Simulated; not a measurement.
# CH5NSSi: single points with varied inputs

Aim: run CH5NSSi under a spread of inputs, and see what each costs and gives.

The runs use an electronic-structure code, Gaussian basis; the settings change from run to run.

**1. The relaxed structure**

An earlier PBE0-D4 in a triple-zeta def2 set relaxation fixed the geometry.

SMILES `CS[Si]N`, 9 atoms, charge 0, spin multiplicity 1.

Atoms are counted from 1 here; the program's logs count them from 0.

Bond lengths: C1–S2 1.813 Å, C1–H5 1.089 Å, C1–H6 1.092 Å, C1–H7 1.089 Å, S2–Si3 2.141 Å, Si3–N4 1.710 Å, N4–H8 1.009 Å, N4–H9 1.007 Å. Angles: S2–C1–H5 109.2°, S2–C1–H6 110.5°, S2–C1–H7 109.3°, H5–C1–H6 109.2°, H5–C1–H7 109.4°, H6–C1–H7 109.2°, C1–S2–Si3 100.1°, S2–Si3–N4 98.2°, Si3–N4–H8 127.5°, Si3–N4–H9 120.2°, H8–N4–H9 112.2°.

**2. wB97/pcseg-2**

This run has coordinates scaled by 0.96, density fitting with cc-pVTZ-jkfit, the search for lower states set to light.

Input file in.yaml:

```yaml
crystal:
  periodic: [false, false, false]
  atoms:
    - {symbol: C, position_ang: [-0.454425, 0.399852, -1.793846]}
    - {symbol: S, position_ang: [0.661978, 0.383910, -0.458170]}
    - {symbol: Si, position_ang: [-0.507207, -0.508599, 0.976897]}
    - {symbol: N, position_ang: [0.582757, -0.502785, 2.203927]}
    - {symbol: H, position_ang: [-0.607092, 1.386974, -2.102971]}
    - {symbol: H, position_ang: [-1.372584, -0.018452, -1.510583]}
    - {symbol: H, position_ang: [-0.053640, -0.153998, -2.584988]}
    - {symbol: H, position_ang: [1.489665, -0.163733, 2.185864]}
    - {symbol: H, position_ang: [0.345510, -0.867616, 3.067453]}
basis:
  gaussian: {orbitals: pcseg-2, fitting: {mean_field: cc-pVTZ-jkfit}}
hamiltonian: {xc: {name: wB97}}
scf: {lower_state_search: light}
```

Launch:

```bash
$ dft run in.yaml --threads 4 --pin off --events-out ev --progress --plain --max-ram 10444MiB
```

The log of the run:

```text
Functional definition: wB97
  name "wB97"
  cite "Chai & Head-Gordon, J. Chem. Phys. 128, 084106 (2008) doi:10.1063/1.2834918"
  cite "Becke, J. Chem. Phys. 107, 8554 (1997) doi:10.1063/1.475007"
  parameter omega = 0.4/bohr
  parameter cx1 = 1.13116
  parameter cx2 = -2.74915
  parameter cx3 = 12.0900
  parameter cx4 = -5.71642
  parameter css1 = -2.55352
  parameter css2 = 11.8926
  parameter css3 = -26.9452
  parameter css4 = 17.0927
  parameter cos1 = 3.99051
  parameter cos2 = -17.0066
  parameter cos3 = 1.07292
  parameter cos4 = 8.88211
  # The coefficients of nought are those of the uniform gas.
  exchange = spin_sum(e_x_unif_sr(omega)*poly(b97_u_x, 1, cx1, cx2, cx3, cx4)) + exact_x_lr(omega)
  correlation = spin_sum(e_c_pw_same_spin*poly(b97_u_same, 1, css1, css2, css3, css4))
      + integral(e_c_pw_opposite_spin*poly(b97_u_opposite, 1, cos1, cos2, cos3, cos4))
550 factors; integrals over basis functions are off by at most 9.1e-1 eV
550 factors; integrals over basis functions are off by at most 8.4e-5 eV
mean field evaluation 1: about -21317.2766 eV, gradient 5.5e1 eV
mean field evaluation 2: about -21318.7157 eV, gradient 4.7e1 eV
mean field evaluation 4: about -21323.0165 eV, gradient 1.9e0 eV
mean field evaluation 8: about -21323.0334 eV, gradient 3.7e-2 eV
mean field evaluation 16: about -21323.0334 eV, gradient 4.9e-5 eV
mean field -21323.03344663 eV, -783.6070258925 hartree, gradient 4.9e-5 eV, S^2 0.000000; 0 other end points of the search recorded, 0 dependent functions left out
reference -21323.03343510 eV, -783.6070254687 hartree; 24, 24 occupied and 174, 174 virtual orbitals, 550 factors
Total energy: -21323.03343510 eV, -783.6070254687 hartree
```

Run time: 3.1 s. Hardware: 4 threads of Arm Neoverse V1, shared host; peak memory 0.4 GiB.

**3. CCSD/ANO-RCC-VTZP**

Set apart from the defaults: a grid of angular degree 11.

Input file in.yaml:

```yaml
crystal:
  periodic: [false, false, false]
  atoms:
    - {symbol: C, position_ang: [-0.473359, 0.416513, -1.868590]}
    - {symbol: S, position_ang: [0.689560, 0.399906, -0.477260]}
    - {symbol: Si, position_ang: [-0.528341, -0.529790, 1.017601]}
    - {symbol: N, position_ang: [0.607038, -0.523735, 2.295757]}
    - {symbol: H, position_ang: [-0.632388, 1.444765, -2.190595]}
    - {symbol: H, position_ang: [-1.429775, -0.019221, -1.573524]}
    - {symbol: H, position_ang: [-0.055875, -0.160415, -2.692695]}
    - {symbol: H, position_ang: [1.551735, -0.170556, 2.276941]}
    - {symbol: H, position_ang: [0.359907, -0.903767, 3.195264]}
basis:
  gaussian: {orbitals: ANO-RCC-VTZP, final_grid: {core_spheres: 5, valence_spheres: 4, degree: 11}}
hamiltonian: {xc: {name: HF}}
correlation: {method: ccsd}
```

Same command.

The log of the run, shortened:

```text
Functional definition: HF
  name "HF"
  cite "Fock, Z. Phys. 61, 126 (1930) doi:10.1007/BF01340294"
  parent pbe
[...]
1166 factors; integrals over basis functions are off by at most 1.2e-3 eV
[...]
mean field -21320.97727079 eV, -783.5314628241 hartree, gradient 2.2e-6 eV, S^2 0.000000; 0 other end points of the search recorded, 0 dependent functions left out
12 core orbitals not correlated: weight in the atoms' cores, before any rotation towards them, 1.000 or more for the frozen orbitals, at most 0.000 for the correlated occupied ones
reference -21320.97727079 eV, -783.5314628241 hartree; 12, 12 occupied and 174, 174 virtual orbitals, 1166 factors
second order -18.37760807 eV of doubles, -0.00000000 eV of singles
cycle   1  -18.99709042 eV  change   -6.2e-1 eV  update   1.0e-1
[...]
cycle   9  -19.58071246 eV  change   -1.4e-5 eV  update   2.8e-5
Total energy: -21340.55798325 eV, -784.2510407348 hartree
Relativity: scalar
```

It took 16 s on 4 threads of Arm Neoverse V1, shared host; peak memory 2.3 GiB.

T1 0.013.

**4. B2GP-PLYP/aug-cc-pVDZ**

Set apart from the defaults: unrestricted orbitals, finite nuclei, high accuracy.

in.yaml: that of step 3 with these lines changed.

```diff
@@ -13,4 +13,6 @@
 basis:
-  gaussian: {orbitals: ANO-RCC-VTZP, final_grid: {core_spheres: 5, valence_spheres: 4, degree: 11}}
-hamiltonian: {xc: {name: HF}}
-correlation: {method: ccsd}
+  gaussian: {orbitals: aug-cc-pVDZ, nuclear_model: gaussian}
+magnetization: {spin_polarized: true, initial_magnetization: 0}
+hamiltonian: {xc: {name: B2GP-PLYP}}
+accuracy: high
+output: {forces: true}
```

The command is unchanged.

The log of the run, shortened:

```text
Functional definition: B2GP-PLYP
  name "B2GP-PLYP"
  cite "Karton, Tarnopolsky, Lamère, Schatz & Martin, J. Phys. Chem. A 112, 12868 (2008) doi:10.1021/jp801805p"
  cite "Becke, Phys. Rev. A 38, 3098 (1988) doi:10.1103/PhysRevA.38.3098"
  cite "Lee, Yang & Parr, Phys. Rev. B 37, 785 (1988) doi:10.1103/PhysRevB.37.785"
[...]
2916 factors; integrals over basis functions are off by at most 4.0e-9 eV
[...]
mean field -21303.38792407 eV, -782.8850662545 hartree, gradient 5.1e-8 eV, S^2 0.000000; 2 other end points of the search recorded, 0 dependent functions left out
12 core orbitals not correlated: weight in the atoms' cores, before any rotation towards them, 1.000 or more for the frozen orbitals, at most 0.000 for the correlated occupied ones
reference -21303.38794749 eV, -782.8850671152 hartree; 12, 12 occupied and 121, 121 virtual orbitals, 2916 factors
second order -17.93535316 eV of doubles, -0.00000000 eV of singles
[...]
Total energy: -21309.84467462 eV, -783.1223474610 hartree
Atom 0 at    -0.473359     0.416513    -1.868590 Å, force    -0.176130     0.009872    -0.235292 eV/Å
Atom 1 at     0.689560     0.399906    -0.477260 Å, force     0.582737     0.207608     0.023110 eV/Å
Atom 2 at    -0.528341    -0.529790     1.017601 Å, force    -0.879164    -0.224120    -0.307868 eV/Å
Atom 3 at     0.607038    -0.523735     2.295757 Å, force     0.453680    -0.015337     0.565907 eV/Å
Atom 4 at    -0.632388     1.444765    -2.190595 Å, force    -0.038770     0.168032    -0.066402 eV/Å
Atom 5 at    -1.429775    -0.019221    -1.573524 Å, force    -0.159790    -0.060417     0.010617 eV/Å
Atom 6 at    -0.055875    -0.160415    -2.692695 Å, force     0.055967    -0.093967    -0.148998 eV/Å
Atom 7 at     1.551735    -0.170556     2.276941 Å, force     0.193948     0.072359    -0.003723 eV/Å
Atom 8 at     0.359907    -0.903767     3.195264 Å, force    -0.032476    -0.064030     0.162648 eV/Å
Dipole moment:     0.030009    -0.029631     0.124102 e Å
```

It took 34 s on 4 threads of Arm Neoverse V1, shared host; peak memory 1.1 GiB.

Largest force 0.958 eV/Å, dipole 0.63 D, ⟨S²⟩ 0.000.

**5. rPW86-PBE/def2-TZVPD**

Set apart from the defaults: D4 dispersion, high accuracy.

in.yaml: that of step 4 with these lines changed.

```diff
@@ -13,5 +13,4 @@
 basis:
-  gaussian: {orbitals: aug-cc-pVDZ, nuclear_model: gaussian}
-magnetization: {spin_polarized: true, initial_magnetization: 0}
-hamiltonian: {xc: {name: B2GP-PLYP}}
+  gaussian: {orbitals: def2-TZVPD}
+hamiltonian: {xc: {name: rPW86-PBE}, dispersion: d4}
 accuracy: high
```

The command is unchanged.

The log of the run, shortened:

```text
Functional definition: rPW86-PBE
  name "rPW86-PBE"
  cite "Murray, Lee & Langreth, J. Chem. Theory Comput. 5, 2754 (2009) doi:10.1021/ct900365q"
  cite "Perdew, Burke & Ernzerhof, Phys. Rev. Lett. 77, 3865 (1996) doi:10.1103/PhysRevLett.77.3865"
  parent pbe
[...]
3461 factors; integrals over basis functions are off by at most 3.5e-9 eV
[...]
mean field -21347.65494114 eV, -784.5118491266 hartree, gradient 3.7e-8 eV, S^2 0.000000; 0 other end points of the search recorded, 0 dependent functions left out
[...]
reference -21347.65495785 eV, -784.5118497408 hartree; 24, 24 occupied and 184, 184 virtual orbitals, 3461 factors
Total energy: -21347.89362886 eV, -784.5206207385 hartree
Atom 0 at    -0.473359     0.416513    -1.868590 Å, force    -0.184447     0.015921    -0.263273 eV/Å
Atom 1 at     0.689560     0.399906    -0.477260 Å, force     0.515406     0.171181     0.058935 eV/Å
Atom 2 at    -0.528341    -0.529790     1.017601 Å, force    -0.628470    -0.180838    -0.155160 eV/Å
Atom 3 at     0.607038    -0.523735     2.295757 Å, force     0.145526    -0.006149     0.185162 eV/Å
Atom 4 at    -0.632388     1.444765    -2.190595 Å, force    -0.030259     0.115132    -0.054271 eV/Å
Atom 5 at    -1.429775    -0.019221    -1.573524 Å, force    -0.125950    -0.048621     0.010001 eV/Å
Atom 6 at    -0.055875    -0.160415    -2.692695 Å, force     0.033681    -0.061785    -0.110428 eV/Å
Atom 7 at     1.551735    -0.170556     2.276941 Å, force     0.308358     0.097825     0.047600 eV/Å
Atom 8 at     0.359907    -0.903767     3.195264 Å, force    -0.033844    -0.102666     0.281434 eV/Å
Dipole moment:     0.048222    -0.019961     0.114945 e Å
```

Run time: 18 s. Hardware: 4 threads of Arm Neoverse V1, shared host; peak memory 1.2 GiB.

Largest force 0.672 eV/Å, dipole 0.61 D.

**6. SPW92/def2-mTZVP**

Options: coordinates scaled by 0.96.

Input file in.yaml:

```yaml
crystal:
  periodic: [false, false, false]
  atoms:
    - {symbol: C, position_ang: [-0.454425, 0.399852, -1.793846]}
    - {symbol: S, position_ang: [0.661978, 0.383910, -0.458170]}
    - {symbol: Si, position_ang: [-0.507207, -0.508599, 0.976897]}
    - {symbol: N, position_ang: [0.582757, -0.502785, 2.203927]}
    - {symbol: H, position_ang: [-0.607092, 1.386974, -2.102971]}
    - {symbol: H, position_ang: [-1.372584, -0.018452, -1.510583]}
    - {symbol: H, position_ang: [-0.053640, -0.153998, -2.584988]}
    - {symbol: H, position_ang: [1.489665, -0.163733, 2.185864]}
    - {symbol: H, position_ang: [0.345510, -0.867616, 3.067453]}
basis:
  gaussian: {orbitals: def2-mTZVP}
hamiltonian: {xc: {name: SPW92}}
```

Same command.

The log of the run:

```text
Functional definition: SPW92
  name "SPW92"
  cite "Dirac, Proc. Camb. Phil. Soc. 26, 376 (1930) doi:10.1017/S0305004100016108"
  cite "Slater, Phys. Rev. 81, 385 (1951) doi:10.1103/PhysRev.81.385"
  cite "Perdew & Wang, Phys. Rev. B 45, 13244 (1992) doi:10.1103/PhysRevB.45.13244"
  exchange = slater_x
  correlation = pw_c
982 factors; their error is unknown
mean field evaluation 1: about -21214.0795 eV, gradient 9.4e1 eV
mean field evaluation 2: about -21164.1217 eV, gradient 1.5e2 eV
mean field evaluation 4: about -21230.3825 eV, gradient 2.0e1 eV
mean field evaluation 8: about -21231.3710 eV, gradient 2.0e-1 eV
mean field evaluation 16: about -21231.3274 eV, gradient 1.9e-4 eV
mean field -21231.32736353 eV, -780.2368894993 hartree, gradient 5.2e-5 eV, S^2 0.000000; 0 other end points of the search recorded, 0 dependent functions left out
reference -21231.32739937 eV, -780.2368908162 hartree; 24, 24 occupied and 73, 73 virtual orbitals, 982 factors
Total energy: -21231.32739937 eV, -780.2368908162 hartree
```

It took 0.45 s on 4 threads of Arm Neoverse V1, shared host.

(Continued in part 2 of 2.)
